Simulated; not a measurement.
# ZnS (Wurtzite-4H): a point defect seen from the nuclei (Rb on a Zn site), part 2 of 3

Aim: the field gradients at and around a point defect: Rb on a Zn site in ZnS (Wurtzite-4H), cell charge -1. The cell is a supercell built from a structure deposited in the COD. Planned: a single point, then a relaxation, then a check of xc.

DFT, PBE, plane-wave PAW, default files, scalar-relativistic, as far as a step names no other. The steps go on from the part before.

## Step 3: Ions relaxed

The input, input.yaml:

```yaml
crystal:
  lattice:
    - [7.6454, 0.0, 0.0]
    - [-3.8227, 6.621110622, 0.0]
    - [0.0, 0.0, 12.52]
  atoms:
    - { symbol: Rb, position: [0.0, 0.0, 0.0] }
    - { symbol: Zn, position: [0.0, 0.5, 0.0] }
    - { symbol: Zn, position: [0.5, 0.0, 0.0] }
    - { symbol: Zn, position: [0.5, 0.5, 0.0] }
    - { symbol: Zn, position: [0.0, 0.0, 0.5] }
    - { symbol: Zn, position: [0.0, 0.5, 0.5] }
    - { symbol: Zn, position: [0.5, 0.0, 0.5] }
    - { symbol: Zn, position: [0.5, 0.5, 0.5] }
    - { symbol: Zn, position: [0.1666666666, 0.3333333334, 0.25] }
    - { symbol: Zn, position: [0.1666666666, 0.8333333334, 0.25] }
    - { symbol: Zn, position: [0.6666666666, 0.3333333334, 0.25] }
    - { symbol: Zn, position: [0.6666666666, 0.8333333334, 0.25] }
    - { symbol: Zn, position: [0.3333333334, 0.1666666666, 0.75] }
    - { symbol: Zn, position: [0.3333333334, 0.6666666666, 0.75] }
    - { symbol: Zn, position: [0.8333333334, 0.1666666666, 0.75] }
    - { symbol: Zn, position: [0.8333333334, 0.6666666666, 0.75] }
    - { symbol: S, position: [0.0, 0.0, 0.1875] }
    - { symbol: S, position: [0.0, 0.5, 0.1875] }
    - { symbol: S, position: [0.5, 0.0, 0.1875] }
    - { symbol: S, position: [0.5, 0.5, 0.1875] }
    - { symbol: S, position: [0.0, 0.0, 0.6875] }
    - { symbol: S, position: [0.0, 0.5, 0.6875] }
    - { symbol: S, position: [0.5, 0.0, 0.6875] }
    - { symbol: S, position: [0.5, 0.5, 0.6875] }
    - { symbol: S, position: [0.1666666666, 0.3333333334, 0.4375] }
    - { symbol: S, position: [0.1666666666, 0.8333333334, 0.4375] }
    - { symbol: S, position: [0.6666666666, 0.3333333334, 0.4375] }
    - { symbol: S, position: [0.6666666666, 0.8333333334, 0.4375] }
    - { symbol: S, position: [0.3333333334, 0.1666666666, 0.9375] }
    - { symbol: S, position: [0.3333333334, 0.6666666666, 0.9375] }
    - { symbol: S, position: [0.8333333334, 0.1666666666, 0.9375] }
    - { symbol: S, position: [0.8333333334, 0.6666666666, 0.9375] }
total_charge: -1
kpoints:
  mp_grid: { grid: [3, 3, 2] }
scf:
  occupations: { method: fermi_dirac, width: 0.01 }
hamiltonian:
  xc: pbe
  pseudopotentials: { kind: paw }
output:
  forces: true
  stress: true
  populations: true
  efg:
    quadrupole_moments_barn: { Rb: 0.1335, Zn: 0.122, S: -0.0694 }
    contact_densities: true
relax:
  f_tol: 0.03
  max_steps: 40
```

The run is started by

```sh
$ dft run input.yaml --threads 1 --pin off --max-ram 3072MiB --backend cpu --events-out ev --progress --plain --runs-dir out
```

The log of the run:

```text
Warning: output.stress: scf.convergence.dr2_threshold = 1e-7 eV (the SCF's general default) is looser than the 3.2e-9 eV advised for a printed stress (1e-10 eV for each atom of the cell: 32). What an SCF threshold leaves in a stress goes as its square root, and in the free energy as the threshold itself, and one threshold admits the most on a small cell: of the crystals measured, under no hybrid functional and no lock of the moments, on runs that ended without the residual-converged pass, on stresses that held no estimate of that error, the worst erred by over 100 MPa in a component at 1e-7 eV an atom and by under 5 at 1e-10. Every solve of this run answers to scf.convergence.dr2_threshold, and the tensor of one is reported: a single SCF on the reported geometry and on this run's grids (its basis.xc_grid and basis.ecutrho_ratio typed), with scf.convergence.dr2_threshold at 3.2e-9 eV or tighter, prints it and tightens no other solve. Else set scf.convergence.dr2_threshold to 3.2e-9 eV or tighter. The threshold is an SCF's pass mark: one that does not reach it within its budget of iterations ends unconverged, or closes short of it on a stop that the run arms, and scf.convergence.dr2_threshold's page says what that costs each kind of run
Warning: RAYON_NUM_THREADS=1 ignored (pool sized by the plan → 1); use --threads N
Rb: output.efg is read without spin–orbit coupling, which moves field gradients at and beside such atoms by some per cent and up to a factor of two; PAW files take it under magnetization.noncollinear and magnetization.spin_orbit
[... 10 set-up lines as earlier in the session ...]
Crystal: 32 atoms, lattice volume = 633.775 Å³
Basis set: ecut = 420 eV, 12419 PW (Γ), exchange–correlation on 108×108×180 points (8 copies of the dense FFT grid, shifted against one another)
Bands: 175, of which v1, the nominal top of the filled ones, is band 143 counted from 1 (142 counted from 0)
[... 2 set-up lines as earlier in the session ...]
k-points: 6 of 18 (time reversal used)
[... 10 set-up lines as earlier in the session ...]
SCF iter   1: F=—  HF=-67498.010527 eV  |F-HF|=—  |Δ(HF+E_count)|=         —  Δρ=1.63e-2  dr2=1.35e0  ethr=1.77e-3  ⟨swp⟩=5.7  Hψ=4376  notcnv=0  defer=71
preconditioner: auto → Resta (q_TF=auto, 2.389 Å⁻¹)  ε∞=6.7  [insulator: Δε(μ)=1.489 eV  Ē_g=10.389 eV  σ=0.010 eV  W_gap=1.00  n_scr=134 (ndim 8)  ℏωp=24.9 eV  f_vac=0.032  D(μ)=0.00/eV (n_scr^D=0)  ε∞_Penn≈6.7]
SCF iter   2: F=—  HF=-67497.646782 eV  |F-HF|=—  |Δ(HF+E_count)|=   3.64e-1  Δρ=2.53e-3  dr2=9.72e-2  ethr=4.73e-4  ⟨swp⟩=2.0  Hψ=1993  notcnv=0  defer=149
SCF iter   3: F=—  HF=-67497.574236 eV  |F-HF|=—  |Δ(HF+E_count)|=   7.25e-2  Δρ=2.61e-3  dr2=7.61e-2  ethr=3.40e-5  ⟨swp⟩=2.5  Hψ=1690  notcnv=0  defer=149
SCF iter   4: F=—  HF=-67497.558284 eV  |F-HF|=—  |Δ(HF+E_count)|=   1.60e-2  Δρ=8.67e-4  dr2=1.68e-2  ethr=2.66e-5  ⟨swp⟩=2.0  Hψ=1645  notcnv=0  defer=149
SCF iter   5: F=—  HF=-67497.555941 eV  |F-HF|=—  |Δ(HF+E_count)|=   2.34e-3  Δρ=3.03e-4  dr2=1.41e-3  ethr=5.86e-6  ⟨swp⟩=2.5  Hψ=1995  notcnv=0  defer=148
SCF iter   6: F=—  HF=-67497.555659 eV  |F-HF|=—  |Δ(HF+E_count)|=   2.83e-4  Δρ=1.09e-4  dr2=1.34e-4  ethr=4.93e-7  ⟨swp⟩=2.0  Hψ=1696  notcnv=0  defer=148
SCF iter   7: F=—  HF=-67497.555705 eV  |F-HF|=—  |Δ(HF+E_count)|=   4.61e-5  Δρ=9.35e-5  dr2=3.48e-5  ethr=4.67e-8  ⟨swp⟩=2.0  Hψ=1730  notcnv=0  defer=148
SCF iter   8: F=-67497.555689 eV  HF=-67497.555687 eV  |F-HF|=1.65e-6  |Δ(HF+E_count)|=   1.76e-5  Δρ=1.66e-5  dr2=2.37e-6  ethr=7.87e-9  ⟨swp⟩=4.3  Hψ=3592  notcnv=0
SCF 1 converged in 8 iterations: F = -67497.555689 eV  dr2 = 2.37e-6
relax step   1: F+E_penalty+E_count = -67497.55568878 eV  Δ(F+E_penalty+E_count) = +0.000e0 eV  max|allowed force component| = 6.074e0 eV/Å  Δτ_max = 0.0000 Å  (8 SCF iters, dr2 threshold 2.25e-5 eV, accepted)
Initial density: handed on by an earlier stage of this run
Initial wavefunctions: those handed on with the density
iter 1 solved again at ethr=1.90e-5 eV; its pass at ethr=3.10e-3 eV (dr2=5.42e-2 eV) is discarded
SCF iter   1: F=—  HF=-67500.724002 eV  |F-HF|=—  |Δ(HF+E_count)|=         —  Δρ=3.83e-3  dr2=5.20e-2  ethr=1.90e-5  ⟨swp⟩=2.5  Hψ=4606  notcnv=0  defer=150
preconditioner: auto → Resta (q_TF=auto, 2.389 Å⁻¹)  ε∞=6.3  [insulator: Δε(μ)=1.396 eV  Ē_g=10.831 eV  σ=0.010 eV  W_gap=1.00  n_scr=134 (ndim 8)  ℏωp=24.9 eV  f_vac=0.030  D(μ)=0.00/eV (n_scr^D=0)  ε∞_Penn≈6.3]
SCF iter   2: F=—  HF=-67500.715944 eV  |F-HF|=—  |Δ(HF+E_count)|=   8.06e-3  Δρ=2.06e-3  dr2=1.41e-2  ethr=1.82e-5  ⟨swp⟩=2.0  Hψ=1712  notcnv=0  defer=150
SCF iter   3: F=—  HF=-67500.715994 eV  |F-HF|=—  |Δ(HF+E_count)|=   5.02e-5  Δρ=7.98e-4  dr2=2.24e-3  ethr=4.94e-6  ⟨swp⟩=2.2  Hψ=1724  notcnv=0  defer=150
SCF iter   4: F=—  HF=-67500.714847 eV  |F-HF|=—  |Δ(HF+E_count)|=   1.15e-3  Δρ=2.15e-4  dr2=2.79e-4  ethr=7.82e-7  ⟨swp⟩=2.0  Hψ=1684  notcnv=0  defer=150
SCF iter   5: F=-67500.714882 eV  HF=-67500.714869 eV  |F-HF|=1.26e-5  |Δ(HF+E_count)|=   2.16e-5  Δρ=6.06e-5  dr2=3.45e-5  ethr=3.50e-8  ⟨swp⟩=3.0  Hψ=3610  notcnv=0
SCF 2 converged in 5 iterations: F = -67500.714882 eV  dr2 = 3.45e-5
relax step   2: F+E_penalty+E_count = -67500.71488175 eV  Δ(F+E_penalty+E_count) = -3.159e0 eV  max|allowed force component| = 3.010e0 eV/Å  Δτ_max = 0.1949 Å  (5 SCF iters, dr2 threshold 1.00e-4 eV, accepted)
SCF iter   1: F=—  HF=-67501.793561 eV  |F-HF|=—  |Δ(HF+E_count)|=         —  Δρ=3.34e-3  dr2=4.00e-2  ethr=1.29e-4  ⟨swp⟩=6.5  Hψ=3435  notcnv=0  defer=149
preconditioner: auto → Resta (q_TF=auto, 2.389 Å⁻¹)  ε∞=6.3  [insulator: Δε(μ)=1.370 eV  Ē_g=10.846 eV  σ=0.010 eV  W_gap=1.00  n_scr=134 (ndim 8)  ℏωp=24.9 eV  f_vac=0.034  D(μ)=0.00/eV (n_scr^D=0)  ε∞_Penn≈6.3]
SCF iter   2: F=—  HF=-67501.788138 eV  |F-HF|=—  |Δ(HF+E_count)|=   5.42e-3  Δρ=1.85e-3  dr2=1.31e-2  ethr=1.40e-5  ⟨swp⟩=2.0  Hψ=1883  notcnv=0  defer=152
SCF iter   3: F=—  HF=-67501.787527 eV  |F-HF|=—  |Δ(HF+E_count)|=   6.11e-4  Δρ=5.22e-4  dr2=1.15e-3  ethr=4.57e-6  ⟨swp⟩=2.0  Hψ=1794  notcnv=0  defer=153
SCF iter   4: F=—  HF=-67501.787028 eV  |F-HF|=—  |Δ(HF+E_count)|=   4.99e-4  Δρ=1.98e-4  dr2=2.73e-4  ethr=4.03e-7  ⟨swp⟩=2.0  Hψ=1670  notcnv=0  defer=153
SCF iter   5: F=-67501.787032 eV  HF=-67501.787026 eV  |F-HF|=5.59e-6  |Δ(HF+E_count)|=   2.04e-6  Δρ=5.95e-5  dr2=3.73e-5  ethr=3.50e-8  ⟨swp⟩=2.8  Hψ=3608  notcnv=0
SCF 3 converged in 5 iterations: F = -67501.787032 eV  dr2 = 3.73e-5
relax step   3: F+E_penalty+E_count = -67501.78703160 eV  Δ(F+E_penalty+E_count) = -1.072e0 eV  max|allowed force component| = 1.205e0 eV/Å  Δτ_max = 0.1948 Å  (5 SCF iters, dr2 threshold 1.00e-4 eV, accepted)
[... 8 lines left out ...]
relax step   4: F+E_penalty+E_count = -67502.07947640 eV  Δ(F+E_penalty+E_count) = -2.924e-1 eV  max|allowed force component| = 5.774e-1 eV/Å  Δτ_max = 0.1961 Å  (6 SCF iters, dr2 threshold 1.00e-4 eV, accepted)
[... 8 lines left out ...]
relax step   5: F+E_penalty+E_count = -67502.23251468 eV  Δ(F+E_penalty+E_count) = -1.530e-1 eV  max|allowed force component| = 5.780e-1 eV/Å  Δτ_max = 0.1741 Å  (6 SCF iters, dr2 threshold 5.34e-5 eV, accepted)
[... 8 lines left out ...]
relax step   6: F+E_penalty+E_count = -67502.38420906 eV  Δ(F+E_penalty+E_count) = -1.517e-1 eV  max|allowed force component| = 2.352e-1 eV/Å  Δτ_max = 0.1974 Å  (6 SCF iters, dr2 threshold 7.67e-5 eV, accepted)
[... 10 lines left out ...]
relax step   7: F+E_penalty+E_count = -67502.41848934 eV  Δ(F+E_penalty+E_count) = -3.428e-2 eV  max|allowed force component| = 3.469e-1 eV/Å  Δτ_max = 0.1946 Å  (8 SCF iters, dr2 threshold 9.16e-6 eV, accepted)
[... 7 lines left out ...]
relax step   8: F+E_penalty+E_count = -67502.44140515 eV  Δ(F+E_penalty+E_count) = -2.292e-2 eV  max|allowed force component| = 5.741e-2 eV/Å  Δτ_max = 0.0649 Å  (5 SCF iters, dr2 threshold 1.99e-5 eV, accepted)
[... 10 lines left out ...]
relax step   9: F+E_penalty+E_count = -67502.44209368 eV  Δ(F+E_penalty+E_count) = -6.885e-4 eV  max|allowed force component| = 5.604e-2 eV/Å  Δτ_max = 0.0204 Å  (8 SCF iters, accepted)
SCF iter   1: F=—  HF=-67502.443139 eV  |F-HF|=—  |Δ(HF+E_count)|=         —  Δρ=2.33e-4  dr2=2.01e-4  ethr=1.13e-6  ⟨swp⟩=3.0  Hψ=2203  notcnv=0  defer=153
preconditioner: auto → Resta (q_TF=auto, 2.389 Å⁻¹)  ε∞=6.3  [insulator: Δε(μ)=1.748 eV  Ē_g=10.847 eV  σ=0.010 eV  W_gap=1.00  n_scr=134 (ndim 8)  ℏωp=24.9 eV  f_vac=0.031  D(μ)=0.00/eV (n_scr^D=0)  ε∞_Penn≈6.3]
SCF iter   2: F=—  HF=-67502.443127 eV  |F-HF|=—  |Δ(HF+E_count)|=   1.14e-5  Δρ=1.28e-4  dr2=6.37e-5  ethr=7.04e-8  ⟨swp⟩=1.0  Hψ=1212  notcnv=0  defer=153
SCF iter   3: F=—  HF=-67502.442974 eV  |F-HF|=—  |Δ(HF+E_count)|=   1.53e-4  Δρ=5.72e-5  dr2=1.37e-5  ethr=2.23e-8  ⟨swp⟩=2.0  Hψ=1653  notcnv=0  defer=153
SCF iter   4: F=—  HF=-67502.442967 eV  |F-HF|=—  |Δ(HF+E_count)|=   7.36e-6  Δρ=1.20e-5  dr2=1.44e-6  ethr=4.78e-9  ⟨swp⟩=2.0  Hψ=1621  notcnv=0  defer=153
SCF iter   5: F=—  HF=-67502.442967 eV  |F-HF|=—  |Δ(HF+E_count)|=   2.22e-8  Δρ=3.90e-6  dr2=1.77e-7  ethr=5.03e-10  ⟨swp⟩=2.0  Hψ=1683  notcnv=0  defer=153
SCF iter   6: F=-67502.442967 eV  HF=-67502.442967 eV  |F-HF|=4.10e-9  |Δ(HF+E_count)|=   3.82e-8  Δρ=1.47e-6  dr2=1.89e-8  ethr=3.50e-11  ⟨swp⟩=4.0  Hψ=3534  notcnv=0
SCF 10 converged in 6 iterations: F = -67502.442967 eV  dr2 = 1.89e-8
relax step  10: F+E_penalty+E_count = -67502.44296711 eV  Δ(F+E_penalty+E_count) = -8.734e-4 eV  max|allowed force component| = 1.298e-2 eV/Å  Δτ_max = 0.0088 Å  (6 SCF iters, accepted)
NSCF: frozen V_eff on 6 k-points
the band table was solved once a step of the walk had ended and its energy, with any forces and stress, was formed, with the checks that follow a solve (4439 applications of the Hamiltonian). They found nothing against the state; the energy, forces and stress were not computed again (output.eigenvalues in the input reference)
SCF converged after 6 iterations
Free energy (F): -67502.442967 eV
Harris-Foulkes:  -67502.442967 eV  (|F-HF|=4.10e-9)
Internal energy: -67502.442967 eV  (E = F + TS)
E sigma→0 (E₀):  -67502.442967 eV
Fermi energy:    7.171811 eV
--- Per-component energies (eV) ---
[... 15 lines left out ...]
--- Forces (eV/Å), atoms counted from 1 ---
  atom   1  Rb     0.00000000     0.00000000    -0.00257705
  atom   2  Zn    -0.00089633    -0.00051750    -0.00195643
  atom   3  Zn     0.00000000     0.00103499    -0.00195643
  atom   4  Zn     0.00089633    -0.00051750    -0.00195643
  atom   5  Zn     0.00000000    -0.00000000     0.00810800
  atom   6  Zn    -0.00047516    -0.00027434     0.00486836
[... 26 lines left out ...]
  max |Σ_I F_I| component: 3.46e-5 eV/Å
--- Stress (GPa, compression-positive) ---
        3.994622       0.000000       0.000000
        0.000000       3.994622       0.000000
        0.000000       0.000000       5.818463
  P = ⅓ Tr σ = 4.6026 GPa (46.026 kbar)
--- PAW observables at the nuclei: V_zz in 10²¹ V/m², potentials from the cell's mean, atoms counted from 1 ---
  atom   1  Rb V_zz =    -9.418048   η = 0.0000   by run symmetry: allowed   C_q = -30.4016 MHz
            electrostatic potential = -5308.041264 V   contact ρ = 361978.754738 e/Å³
  atom   2  Zn V_zz =    +4.996596   η = 0.2204   by run symmetry: allowed   C_q = +14.7397 MHz
            electrostatic potential = -3941.866916 V   contact ρ = 166605.007116 e/Å³
  atom   3  Zn V_zz =    +4.996596   η = 0.2204   by run symmetry: allowed   C_q = +14.7397 MHz
            electrostatic potential = -3941.866916 V   contact ρ = 166605.007115 e/Å³
  atom   4  Zn V_zz =    +4.996596   η = 0.2204   by run symmetry: allowed   C_q = +14.7397 MHz
            electrostatic potential = -3941.866916 V   contact ρ = 166605.007116 e/Å³
  atom   5  Zn V_zz =    -0.286050   η = 0.0000   by run symmetry: allowed   C_q = -0.8438 MHz
            electrostatic potential = -3941.861047 V   contact ρ = 166601.125941 e/Å³
  atom   6  Zn V_zz =    -1.042989   η = 0.5218   by run symmetry: allowed   C_q = -3.0768 MHz
            electrostatic potential = -3941.644987 V   contact ρ = 166605.415348 e/Å³
  atom   7  Zn V_zz =    -1.042989   η = 0.5218   by run symmetry: allowed   C_q = -3.0768 MHz
            electrostatic potential = -3941.644987 V   contact ρ = 166605.415348 e/Å³
  atom   8  Zn V_zz =    -1.042989   η = 0.5218   by run symmetry: allowed   C_q = -3.0768 MHz
            electrostatic potential = -3941.644987 V   contact ρ = 166605.415348 e/Å³
  atom   9  Zn V_zz =    -2.427190   η = 0.2541   by run symmetry: allowed   C_q = -7.1601 MHz
            electrostatic potential = -3941.474948 V   contact ρ = 166605.034919 e/Å³
  atom  10  Zn V_zz =    -2.427190   η = 0.2541   by run symmetry: allowed   C_q = -7.1601 MHz
            electrostatic potential = -3941.474948 V   contact ρ = 166605.034919 e/Å³
  atom  11  Zn V_zz =    +0.026990   η = 0.0000   by run symmetry: allowed   C_q = +0.0796 MHz
            electrostatic potential = -3941.419395 V   contact ρ = 166603.750214 e/Å³
  atom  12  Zn V_zz =    -2.427190   η = 0.2541   by run symmetry: allowed   C_q = -7.1601 MHz
            electrostatic potential = -3941.474948 V   contact ρ = 166605.034919 e/Å³
  atom  13  Zn V_zz =    -2.449220   η = 0.0252   by run symmetry: allowed   C_q = -7.2251 MHz
            electrostatic potential = -3941.847905 V   contact ρ = 166604.762641 e/Å³
  atom  14  Zn V_zz =    -0.504570   η = 0.0000   by run symmetry: allowed   C_q = -1.4885 MHz
            electrostatic potential = -3941.622083 V   contact ρ = 166604.130183 e/Å³
  atom  15  Zn V_zz =    -2.449220   η = 0.0252   by run symmetry: allowed   C_q = -7.2251 MHz
            electrostatic potential = -3941.847905 V   contact ρ = 166604.762641 e/Å³
  atom  16  Zn V_zz =    -2.449220   η = 0.0252   by run symmetry: allowed   C_q = -7.2251 MHz
            electrostatic potential = -3941.847905 V   contact ρ = 166604.762642 e/Å³
  atom  17  S  V_zz =    -9.966252   η = 0.0000   by run symmetry: allowed   C_q = +16.7242 MHz
            electrostatic potential = -1633.949015 V   contact ρ = 19766.455193 e/Å³
  atom  18  S  V_zz =    -1.104988   η = 0.8986   by run symmetry: allowed   C_q = +1.8543 MHz
            electrostatic potential = -1632.892352 V   contact ρ = 19765.637089 e/Å³
  atom  19  S  V_zz =    -1.104988   η = 0.8986   by run symmetry: allowed   C_q = +1.8543 MHz
            electrostatic potential = -1632.892352 V   contact ρ = 19765.637089 e/Å³
  atom  20  S  V_zz =    -1.104988   η = 0.8986   by run symmetry: allowed   C_q = +1.8543 MHz
            electrostatic potential = -1632.892352 V   contact ρ = 19765.637089 e/Å³
  atom  21  S  V_zz =    -1.085608   η = 0.0000   by run symmetry: allowed   C_q = +1.8217 MHz
            electrostatic potential = -1633.328969 V   contact ρ = 19765.533807 e/Å³
  atom  22  S  V_zz =    -1.871758   η = 0.7925   by run symmetry: allowed   C_q = +3.1410 MHz
            electrostatic potential = -1633.272382 V   contact ρ = 19764.803631 e/Å³
  atom  23  S  V_zz =    -1.871758   η = 0.7925   by run symmetry: allowed   C_q = +3.1410 MHz
            electrostatic potential = -1633.272382 V   contact ρ = 19764.803631 e/Å³
  atom  24  S  V_zz =    -1.871758   η = 0.7925   by run symmetry: allowed   C_q = +3.1410 MHz
            electrostatic potential = -1633.272382 V   contact ρ = 19764.803631 e/Å³
  atom  25  S  V_zz =    -3.259113   η = 0.0636   by run symmetry: allowed   C_q = +5.4691 MHz
            electrostatic potential = -1633.384819 V   contact ρ = 19765.290499 e/Å³
  atom  26  S  V_zz =    -3.259113   η = 0.0636   by run symmetry: allowed   C_q = +5.4691 MHz
            electrostatic potential = -1633.384819 V   contact ρ = 19765.290499 e/Å³
  atom  27  S  V_zz =    +0.923288   η = 0.0000   by run symmetry: allowed   C_q = -1.5494 MHz
            electrostatic potential = -1632.939286 V   contact ρ = 19765.123180 e/Å³
  atom  28  S  V_zz =    -3.259113   η = 0.0636   by run symmetry: allowed   C_q = +5.4691 MHz
            electrostatic potential = -1633.384819 V   contact ρ = 19765.290499 e/Å³
  atom  29  S  V_zz =   -12.242745   η = 0.0588   by run symmetry: allowed   C_q = +20.5444 MHz
            electrostatic potential = -1634.273441 V   contact ρ = 19764.338279 e/Å³
  atom  30  S  V_zz =    +0.365631   η = 0.0000   by run symmetry: allowed   C_q = -0.6136 MHz
            electrostatic potential = -1633.235048 V   contact ρ = 19765.264654 e/Å³
  atom  31  S  V_zz =   -12.242745   η = 0.0588   by run symmetry: allowed   C_q = +20.5444 MHz
            electrostatic potential = -1634.273441 V   contact ρ = 19764.338279 e/Å³
  atom  32  S  V_zz =   -12.242745   η = 0.0588   by run symmetry: allowed   C_q = +20.5444 MHz
            electrostatic potential = -1634.273441 V   contact ρ = 19764.338279 e/Å³
--- Band table (eV; the first three rows and the last of 6) ---
[... 4 lines left out ...]
--- Relaxed structure (10 steps of the walk, 10 accepted, 0 SCFs on fresh bases) ---
  F+E_penalty+E_count = -67502.44296711 eV   max|allowed force component| = 1.298e-2 eV/Å
  atoms:
[... 32 lines left out ...]
--- Löwdin populations: 32 sites ---
  site symbol       q [e]
[... 32 lines left out ...]
  spilling = 0.011199 (of n_electrons = 286.000000)
```

It took 6.4 min on 1 thread of Intel Xeon Platinum 8488C (Sapphire Rapids), shared host; peak memory 1.4 GiB.

Step by step:

| step | energy change (eV) | largest force component (eV/Å) |
| --- | --- | --- |
| 1 | 0.0000 | 6.074 |
| 2 | -3.1592 | 3.010 |
| 3 | -4.2313 | 1.205 |
| 4 | -4.5238 | 0.577 |
| 5 | -4.6768 | 0.578 |
| 6 | -4.8285 | 0.235 |
| 7 | -4.8628 | 0.347 |
| 8 | -4.8857 | 0.057 |
| 9 | -4.8864 | 0.056 |
| 10 | -4.8873 | 0.013 |

Largest displacement: 1.051 Å (atom 17, S); mean 0.161 Å.

State: gap on the mesh 1.75 eV, largest force 0.013 eV/Å, pressure 4.6 GPa.

Beside the values of step 2 (V_zz in 10²¹ V/m²; 10 of 16 rows, with the four largest changes of size):

| site | atoms | V_zz, PBE | V_zz, PBE relaxed | η, PBE | η, PBE relaxed |
| --- | --- | --- | --- | --- | --- |
| Rb | 1 | 0.31 | -9.42 | 0.00 | 0.00 |
| S29 | 29, 31, 32 | -12.01 | -12.24 | 0.12 | 0.06 |
| S17 | 17 | -10.06 | -9.97 | 0.00 | 0.00 |
| Zn2 | 2, 3, 4 | 1.66 | 5.00 | 0.07 | 0.22 |
| Zn9 | 9, 10, 12 | -1.03 | -2.43 | 0.03 | 0.25 |
| Zn13 | 13, 15, 16 | -1.28 | -2.45 | 0.28 | 0.03 |
| S21 | 21 | 0.37 | -1.09 | 0.00 | 0.00 |
| S30 | 30 | 1.29 | 0.37 | 0.00 | 0.00 |
| S18 | 18, 19, 20 | 0.55 | -1.10 | 0.61 | 0.90 |
| S25 | 25, 26, 28 | -0.75 | -3.26 | 0.18 | 0.06 |

Site by site (atoms counted from 1): 11 of 16, those nearest the defect, the farthest of each element and the two largest gradients.

| site | atoms | distance from the defect (Å) | V_zz (10²¹ V/m²) | η | C_Q (MHz) |
| --- | --- | --- | --- | --- | --- |
| Rb | 1 | 0.00 | -9.42 | 0.00 | -30.4 (⁸⁷Rb) |
| S17 | 17 | 2.78 | -9.97 | 0.00 | 16.7 (³³S) |
| S29 | 29, 31, 32 | 2.83 | -12.24 | 0.06 | 20.5 (³³S) |
| Zn9 | 9, 10, 12 | 3.49 | -2.43 | 0.25 | -7.16 (⁶⁷Zn) |
| Zn2 | 2, 3, 4 | 3.90 | 5.00 | 0.22 | 14.7 (⁶⁷Zn) |
| S18 | 18, 19, 20 | 4.16 | -1.10 | 0.90 | 1.85 (³³S) |
| Zn13 | 13, 15, 16 | 4.43 | -2.45 | 0.03 | -7.23 (⁶⁷Zn) |
| S30 | 30 | 4.64 | 0.37 | 0.00 | -0.614 (³³S) |
| S21 | 21 | 4.70 | -1.09 | 0.00 | 1.82 (³³S) |
| S27 | 27 | 6.54 | 0.92 | 0.00 | -1.55 (³³S) |
| Zn6 | 6, 7, 8 | 6.85 | -1.04 | 0.52 | -3.08 (⁶⁷Zn) |

Direction of the V_zz axis (Cartesian unit vector):

| site | atom | x | y | z |
| --- | --- | --- | --- | --- |
| Rb | 1 | 0.00 | 0.00 | 1.00 |
| Zn2 | 2 | -0.31 | -0.18 | 0.93 |
| Zn5 | 5 | 0.00 | 0.00 | 1.00 |
| Zn6 | 6 | -0.22 | -0.13 | 0.97 |
| Zn9 | 9 | 0.00 | -0.63 | 0.78 |
| Zn13 | 13 | 0.37 | 0.21 | 0.91 |
| Zn14 | 14 | 0.00 | 0.00 | 1.00 |
| S17 | 17 | 0.00 | 0.00 | 1.00 |
| S18 | 18 | -0.49 | -0.28 | 0.83 |
| S21 | 21 | 0.00 | 0.00 | 1.00 |

The sizes of the gradients above 0.15 moved by over a factor of two in the median, over a factor of two at the site that moves most (small gradients counted from 0.15; Rb, 0.31 to -9.42), with a change of sign at Rb, S21, S18 and others.

(Part 2 of 3 ends here.)
